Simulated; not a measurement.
# B3N3O: the cost of one run

Computed with an electronic-structure code (DFT PBE+D3(BJ), scalar-relativistic, plane waves, PAW, unless a step's input says otherwise).

4 further runs of the same task are left out: 4 set aside as unsound or not needed.

## (1) The structure to begin with

Symmetry: Amm2, No. 38, orthorhombic system. The conventional cell has a = 23.679 Å, b = 2.508 Å, c = 4.338 Å, α = 90.00°, β = 90.00°, γ = 90.00°. Around B (site symmetry m) lie 3 N at 1.45 Å. Around N (site symmetry m) lie 3 B at 1.45 Å. B (site symmetry mm2) is surrounded by 3 N at 1.45 Å. N (site symmetry mm2) is surrounded by 3 B at 1.45 Å.

Coordinates:

```cif
data_structure
_symmetry_space_group_name_H-M 'P 1'
_symmetry_Int_Tables_number 1
_cell_length_a 2.5052
_cell_length_b 2.5052
_cell_length_c 23.6790
_cell_angle_alpha 90.000
_cell_angle_beta 90.000
_cell_angle_gamma 60.066
_cell_volume 128.78
loop_
_atom_site_label
_atom_site_type_symbol
_atom_site_fract_x
_atom_site_fract_y
_atom_site_fract_z
_atom_site_occupancy
B1 B 0.49989 0.49989 0.35897 1
N1 N 0.83341 0.83341 0.35897 1
B2 B 0.99989 0.99989 0.50000 1
N2 N 0.33341 0.33341 0.50000 1
B3 B 0.49989 0.49989 0.64103 1
N3 N 0.83341 0.83341 0.64103 1
```

Planes are indexed in the bulk's conventional cell (Fmm2 (No. 42)), a = 2.508 Å, b = 6.679 Å, c = 4.338 Å, α = 90.00°, β = 90.00°, γ = 90.00°.

It is a (010) slab, 6.7 Å thick as cut, with 17 Å of vacuum; its outer planes are BN (top) and BN (bottom). An earlier relaxation, lower half held, gave -1627.9342 eV, gap on the mesh 3.96 eV, ionisation potential 5.76 eV, electron affinity 1.80 eV.

## (2) Start: O, top (B)

With the adsorbate the run is spin-polarised.

File input.yaml:

```yaml
crystal:
  lattice:
    - [2.5051851808, 0.0, 0.0]
    - [1.2500915904, 2.17099604, 0.0]
    - [0.0, 0.0, 25.6789643053]
  atoms:
    - { symbol: B, position: [0.4998931263, 0.4998931263, 0.3310102346] }
    - { symbol: "N", position: [0.8334068837, 0.8334068837, 0.3310102346] }
    - { symbol: B, position: [0.9998931263, 0.9998931263, 0.4610576195] }
    - { symbol: "N", position: [0.3334068837, 0.3334068837, 0.4610576195] }
    - { symbol: B, position: [0.4998931263, 0.4998931263, 0.5911050043] }
    - { symbol: "N", position: [0.8334068837, 0.8334068837, 0.5911050043] }
    - { symbol: O, position: [0.4998931263, 0.4998931263, 0.6495185751], spin: 2.0 }
basis:
  ecutwfc: 420
kpoints:
  mp_grid: { grid: [12, 12, 1] }
hamiltonian:
  xc: pbe
  dispersion: d3bj
scf:
  occupations: { method: gaussian, width: 0.05 }
output:
  forces: true
  eigenvalues: true
  populations: true
  write_density: true
  write_potential: true
  elf: true
  volumetric_format: npy
magnetization:
  spin_polarized: true
relax:
  adjacent_minimum: "off"
  f_tol: 0.03
  max_steps: 70
  constraints: [{ sites: [0, 1] }]
efield:
  axis: 3
  dipole_correction: true
  ramp_width: 0.04
```

Launch:

```sh
dft run input.yaml --threads 1 --pin off --max-ram 2560MiB --backend cpu --events-out ev --progress --plain --runs-dir out
```

What time and memory should one allow on 1 thread of Arm Neoverse V2, shared host?

About 6 min, with a peak of 0.52 GiB.
